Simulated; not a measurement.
# BH₄InTe: a spread of methods and bases

How do the results and run time of BH₄InTe respond when the settings are drawn wide?

Computed with an electronic-structure code, Gaussian basis. Level: the settings change from run to run.

**1. The molecule**

The geometry comes from an earlier relaxation with PBE0-D4 in a triple-zeta def2 set; it is a stationary point, not always the lowest conformer. In, Te take a core potential in def2 sets; no spin-orbit term is included.

SMILES `[InH2][BH][TeH]`, 7 atoms, charge 0, spin multiplicity 1.

Atoms are counted from 1 here; the program's logs count them from 0.

Bond lengths: In1–B2 2.229 Å, In1–H4 1.731 Å, In1–H5 1.731 Å, B2–Te3 2.102 Å, B2–H6 1.196 Å, Te3–H7 1.664 Å. Angles: B2–In1–H4 122.1°, B2–In1–H5 122.1°, H4–In1–H5 115.8°, In1–B2–Te3 124.3°, In1–B2–H6 124.9°, Te3–B2–H6 110.8°, B2–Te3–H7 98.2°.

**2. r2SCAN0/def2-TZVP**

This run has density fitting with def2-universal-jkfit, D3(BJ) dispersion.

in.yaml reads:

```yaml
crystal:
  periodic: [false, false, false]
  atoms:
    - {symbol: In, position_ang: [-1.081351, 0.257703, -0.810253]}
    - {symbol: B, position_ang: [0.071271, 0.058455, 1.086927]}
    - {symbol: Te, position_ang: [2.088195, -0.524868, 1.191973]}
    - {symbol: H, position_ang: [-1.945762, -1.070965, -1.505369]}
    - {symbol: H, position_ang: [-1.127662, 1.737681, -1.706731]}
    - {symbol: H, position_ang: [-0.368014, 0.267189, 2.179983]}
    - {symbol: H, position_ang: [2.363324, -0.725195, -0.436541]}
basis:
  gaussian: {orbitals: def2-TZVP, fitting: {mean_field: def2-universal-jkfit}}
hamiltonian: {xc: {name: r2SCAN0}, dispersion: d3bj}
output: {forces: true}
```

Launch:

```
> dft run in.yaml --threads 2 --pin off --events-out ev --progress --plain --max-ram 4352MiB
```

Output:

```text
Warning: the engine holds no damping parameters fitted to this dispersion correction and functional, so the run takes those fitted to r2scan0 beside the three-body term, which d3bj leaves out (hamiltonian.dispersion, under Limitations)
Functional definition: r2SCAN0
  name "r2SCAN0"
  cite "Bursch, Neugebauer, Ehlert & Grimme, J. Chem. Phys. 156, 134105 (2022) doi:10.1063/5.0086040"
  cite "Furness, Kaplan, Ning, Perdew & Sun, J. Phys. Chem. Lett. 11, 8208 (2020) doi:10.1021/acs.jpclett.0c02405"
  cite "Furness, Kaplan, Ning, Perdew & Sun, J. Phys. Chem. Lett. 11, 9248 (2020) doi:10.1021/acs.jpclett.0c03077"
  parent r2scan
  parameter a = 0.25
  parameter k0 = 0.174
  parameter k1 = 0.065
  parameter a1 = 4.9479
  exchange = (1 - a)*r2scan_x(k0 = k0, k1 = k1, a1 = a1) + a*exact_x
  correlation = r2scan_c
583 factors; integrals over basis functions are off by at most 6.9e-1 eV
mean field evaluation 1: about -13207.1740 eV, gradient 3.2e1 eV
mean field evaluation 2: about -13204.4682 eV, gradient 4.5e1 eV
mean field evaluation 4: about -13210.4364 eV, gradient 1.5e0 eV
mean field evaluation 8: about -13210.4444 eV, gradient 4.5e-2 eV
mean field -13210.44436028 eV, -485.4748758797 hartree, gradient 3.8e-5 eV, S^2 0.000000; 0 other end points of the search recorded, 0 dependent functions left out
the calculation of the forces begins
reference -13210.44437429 eV, -485.4748763944 hartree; 27, 27 occupied and 128, 128 virtual orbitals, 583 factors
Total energy: -13210.49776226 eV, -485.4768383659 hartree
Atom 0 at    -1.081351     0.257703    -0.810253 Å, force    -0.017895     0.003271    -0.042903 eV/Å
Atom 1 at     0.071271     0.058455     1.086927 Å, force    -0.049598     0.018346     0.056665 eV/Å
Atom 2 at     2.088195    -0.524868     1.191973 Å, force    -0.007642    -0.008089    -0.140200 eV/Å
Atom 3 at    -1.945762    -1.070965    -1.505369 Å, force     0.054004     0.083197     0.040635 eV/Å
Atom 4 at    -1.127662     1.737681    -1.706731 Å, force     0.002830    -0.094003     0.053545 eV/Å
Atom 5 at    -0.368014     0.267189     2.179983 Å, force     0.043699    -0.020176    -0.101507 eV/Å
Atom 6 at     2.363324    -0.725195    -0.436541 Å, force    -0.025399     0.017454     0.133765 eV/Å
Dipole moment:     0.116053    -0.026264     0.109207 e Å
```

It took 3.8 s on 2 threads of Arm Neoverse V2, shared host.

Largest force 0.141 eV/Å, dipole 0.78 D.

**3. B2GP-PLYP/def2-TZVPD**

Set apart from the defaults: unrestricted orbitals.

Edit in.yaml of step 2 so:

```diff
@@ -11,4 +11,5 @@
 basis:
-  gaussian: {orbitals: def2-TZVP, fitting: {mean_field: def2-universal-jkfit}}
-hamiltonian: {xc: {name: r2SCAN0}, dispersion: d3bj}
+  gaussian: {orbitals: def2-TZVPD}
+magnetization: {spin_polarized: true, initial_magnetization: 0}
+hamiltonian: {xc: {name: B2GP-PLYP}}
 output: {forces: true}
```

Launched as before.

Output:

```text
Functional definition: B2GP-PLYP
  name "B2GP-PLYP"
  cite "Karton, Tarnopolsky, Lamère, Schatz & Martin, J. Phys. Chem. A 112, 12868 (2008) doi:10.1021/jp801805p"
  cite "Becke, Phys. Rev. A 38, 3098 (1988) doi:10.1103/PhysRevA.38.3098"
  cite "Lee, Yang & Parr, Phys. Rev. B 37, 785 (1988) doi:10.1103/PhysRevB.37.785"
  parameter a = 0.65
  parameter c = 0.36
  exchange = (1 - a)*b88_x + a*exact_x
  correlation = (1 - c)*lyp_c + c*(mp2_os + mp2_ss)
1587 factors; integrals over basis functions are off by at most 7.9e-4 eV
mean field evaluation 1: about -13182.3654 eV, gradient 1.4e1 eV
mean field evaluation 2: about -13182.3802 eV, gradient 1.4e1 eV
mean field evaluation 4: about -13183.7143 eV, gradient 2.1e0 eV
mean field evaluation 8: about -13183.7406 eV, gradient 1.5e-1 eV
mean field evaluation 16: about -13183.7411 eV, gradient 4.1e-4 eV
mean field -13183.74105908 eV, -484.4935476605 hartree, gradient 5.4e-6 eV, S^2 0.000000; 0 other end points of the search recorded, 0 dependent functions left out
9 core orbitals not correlated: weight in the atoms' cores, before any rotation towards them, 1.000 or more for the frozen orbitals, at most 0.000 for the correlated occupied ones
reference -13183.74120248 eV, -484.4935529305 hartree; 18, 18 occupied and 161, 161 virtual orbitals, 1587 factors
second order -26.44739841 eV of doubles, -0.00000000 eV of singles
the calculation of the forces begins
Total energy: -13193.26226591 eV, -484.8434455579 hartree
Atom 0 at    -1.081351     0.257703    -0.810253 Å, force    -0.052035     0.010446    -0.082125 eV/Å
Atom 1 at     0.071271     0.058455     1.086927 Å, force    -0.067863     0.030934     0.155679 eV/Å
Atom 2 at     2.088195    -0.524868     1.191973 Å, force     0.064944    -0.029253    -0.138307 eV/Å
Atom 3 at    -1.945762    -1.070965    -1.505369 Å, force     0.030720     0.048894     0.022964 eV/Å
Atom 4 at    -1.127662     1.737681    -1.706731 Å, force     0.000783    -0.055269     0.030677 eV/Å
Atom 5 at    -0.368014     0.267189     2.179983 Å, force     0.054407    -0.025836    -0.136297 eV/Å
Atom 6 at     2.363324    -0.725195    -0.436541 Å, force    -0.030956     0.020084     0.147409 eV/Å
Dipole moment:     0.135589    -0.030518     0.129462 e Å
```

Run time: 30 s. Hardware: 2 threads of Arm Neoverse V2, shared host; peak memory 1.1 GiB.

Largest force 0.173 eV/Å, dipole 0.91 D, ⟨S²⟩ 0.000.

**4. wB97/def2-SVPD**

Options: finite nuclei, high accuracy, the search for lower states set to off.

Edit in.yaml of step 3 so:

```diff
@@ -11,5 +11,6 @@
 basis:
-  gaussian: {orbitals: def2-TZVPD}
-magnetization: {spin_polarized: true, initial_magnetization: 0}
-hamiltonian: {xc: {name: B2GP-PLYP}}
+  gaussian: {orbitals: def2-SVPD, nuclear_model: gaussian}
+hamiltonian: {xc: {name: wB97}}
+accuracy: high
+scf: {lower_state_search: off}
 output: {forces: true}
```

The command is unchanged.

Output:

```text
Functional definition: wB97
  name "wB97"
  cite "Chai & Head-Gordon, J. Chem. Phys. 128, 084106 (2008) doi:10.1063/1.2834918"
  cite "Becke, J. Chem. Phys. 107, 8554 (1997) doi:10.1063/1.475007"
  parameter omega = 0.4/bohr
  parameter cx1 = 1.13116
  parameter cx2 = -2.74915
  parameter cx3 = 12.0900
  parameter cx4 = -5.71642
  parameter css1 = -2.55352
  parameter css2 = 11.8926
  parameter css3 = -26.9452
  parameter css4 = 17.0927
  parameter cos1 = 3.99051
  parameter cos2 = -17.0066
  parameter cos3 = 1.07292
  parameter cos4 = 8.88211
  # The coefficients of nought are those of the uniform gas.
  exchange = spin_sum(e_x_unif_sr(omega)*poly(b97_u_x, 1, cx1, cx2, cx3, cx4)) + exact_x_lr(omega)
  correlation = spin_sum(e_c_pw_same_spin*poly(b97_u_same, 1, css1, css2, css3, css4))
      + integral(e_c_pw_opposite_spin*poly(b97_u_opposite, 1, cos1, cos2, cos3, cos4))
these checks for a lower state are left out or cut short: stability, starts, cluster_reference, orbital_swaps, neighbouring_geometries, increment
2748 factors; integrals over basis functions are off by at most 3.0e-9 eV
914 factors; integrals over basis functions are off by at most 1.7e-9 eV
mean field evaluation 1: about -13207.6488 eV, gradient 1.3e1 eV
mean field evaluation 2: about -13208.3426 eV, gradient 5.7e0 eV
mean field evaluation 4: about -13208.4703 eV, gradient 5.4e-1 eV
mean field evaluation 8: about -13208.4703 eV, gradient 7.1e-2 eV
mean field evaluation 16: about -13208.4704 eV, gradient 1.3e-4 eV
mean field -13208.47039487 eV, -485.4023339888 hartree, gradient 4.3e-8 eV, S^2 0.000000; 0 other end points of the search recorded, 0 dependent functions left out
the calculation of the forces begins
reference -13208.47039311 eV, -485.4023339242 hartree; 27, 27 occupied and 92, 92 virtual orbitals, 2748 factors
Total energy: -13208.47039311 eV, -485.4023339242 hartree
Atom 0 at    -1.081351     0.257703    -0.810253 Å, force    -0.108764     0.019652    -0.184578 eV/Å
Atom 1 at     0.071271     0.058455     1.086927 Å, force     0.052998    -0.028051    -0.166669 eV/Å
Atom 2 at     2.088195    -0.524868     1.191973 Å, force     0.167445    -0.051517    -0.032205 eV/Å
Atom 3 at    -1.945762    -1.070965    -1.505369 Å, force     0.027353     0.035920     0.033866 eV/Å
Atom 4 at    -1.127662     1.737681    -1.706731 Å, force     0.005269    -0.041223     0.039624 eV/Å
Atom 5 at    -0.368014     0.267189     2.179983 Å, force    -0.145632     0.063242     0.280206 eV/Å
Atom 6 at     2.363324    -0.725195    -0.436541 Å, force     0.001332     0.001978     0.029758 eV/Å
Dipole moment:     0.108441    -0.023231     0.120378 e Å
Checks for a lower state left out: stability, starts, cluster_reference, orbital_swaps, neighbouring_geometries, increment
```

Wall time 20 s (2 threads of Arm Neoverse V2, shared host); peak memory 0.49 GiB.

Largest force 0.322 eV/Å, dipole 0.79 D.

**5. B3LYP/def2-TZVPD**

Set apart from the defaults: multiplicity 3, restricted open-shell orbitals.

Edit in.yaml of step 4 so:

```diff
@@ -11,6 +11,5 @@
 basis:
-  gaussian: {orbitals: def2-SVPD, nuclear_model: gaussian}
-hamiltonian: {xc: {name: wB97}}
-accuracy: high
-scf: {lower_state_search: off}
+  gaussian: {orbitals: def2-TZVPD}
+magnetization: {spin_polarized: false, initial_magnetization: 2}
+hamiltonian: {xc: {name: B3LYP}}
 output: {forces: true}
```

The command is unchanged.

Output:

```text
Functional definition: B3LYP
  name "B3LYP"
  cite "Stephens, Devlin, Chabalowski & Frisch, J. Phys. Chem. 98, 11623 (1994) doi:10.1021/j100096a001"
  cite "Becke, Phys. Rev. A 38, 3098 (1988) doi:10.1103/PhysRevA.38.3098"
  cite "Lee, Yang & Parr, Phys. Rev. B 37, 785 (1988) doi:10.1103/PhysRevB.37.785"
  cite "Vosko, Wilk & Nusair, Can. J. Phys. 58, 1200 (1980) doi:10.1139/p80-159"
  parameter a0 = 0.2
  parameter ax = 0.72
  parameter ac = 0.81
  exchange = (1 - a0 - ax)*slater_x + ax*b88_x + a0*exact_x
  correlation = (1 - ac)*vwn_rpa_c + ac*lyp_c
1352 factors; their error is unknown
mean field evaluation 1: about -13202.7749 eV, gradient 4.2e1 eV
mean field evaluation 2: about -13180.9770 eV, gradient 7.9e1 eV
mean field evaluation 4: about -13201.8170 eV, gradient 3.3e1 eV
mean field evaluation 8: about -13207.2971 eV, gradient 1.5e1 eV
mean field evaluation 16: about -13202.7749 eV, gradient 4.2e1 eV
mean field evaluation 32: about -13209.2329 eV, gradient 1.2e-5 eV
mean field evaluation 64: about -13209.1112 eV, gradient 3.1e0 eV
mean field evaluation 96: about -13209.1744 eV, gradient 2.2e0 eV
mean field -13209.23338153 eV, -485.4303732313 hartree, gradient 1.7e-6 eV, S^2 2.000000; 16 other end points of the search recorded, 0 dependent functions left out
the calculation of the forces begins
reference -13209.23370483 eV, -485.4303851124 hartree; 28, 26 occupied and 160, 162 virtual orbitals, 1352 factors
Total energy: -13209.23370483 eV, -485.4303851124 hartree
Atom 0 at    -1.081351     0.257703    -0.810253 Å, force    -0.100936     0.294318    -0.544265 eV/Å
Atom 1 at     0.071271     0.058455     1.086927 Å, force    -0.592045     0.044874     1.388662 eV/Å
Atom 2 at     2.088195    -0.524868     1.191973 Å, force     1.079880    -0.009785    -0.618098 eV/Å
Atom 3 at    -1.945762    -1.070965    -1.505369 Å, force    -0.021937    -0.319022     0.143492 eV/Å
Atom 4 at    -1.127662     1.737681    -1.706731 Å, force     0.054689     0.274301     0.025041 eV/Å
Atom 5 at    -0.368014     0.267189     2.179983 Å, force    -0.611283     0.041850    -0.400044 eV/Å
Atom 6 at     2.363324    -0.725195    -0.436541 Å, force     0.191632    -0.326537     0.005212 eV/Å
Dipole moment:    -0.076844    -0.058738    -0.232976 e Å
```

It took 50 s on 2 threads of Arm Neoverse V2, shared host; peak memory 0.73 GiB.

Largest force 1.510 eV/Å, dipole 1.21 D.

(Continued in part 2 of 2.)
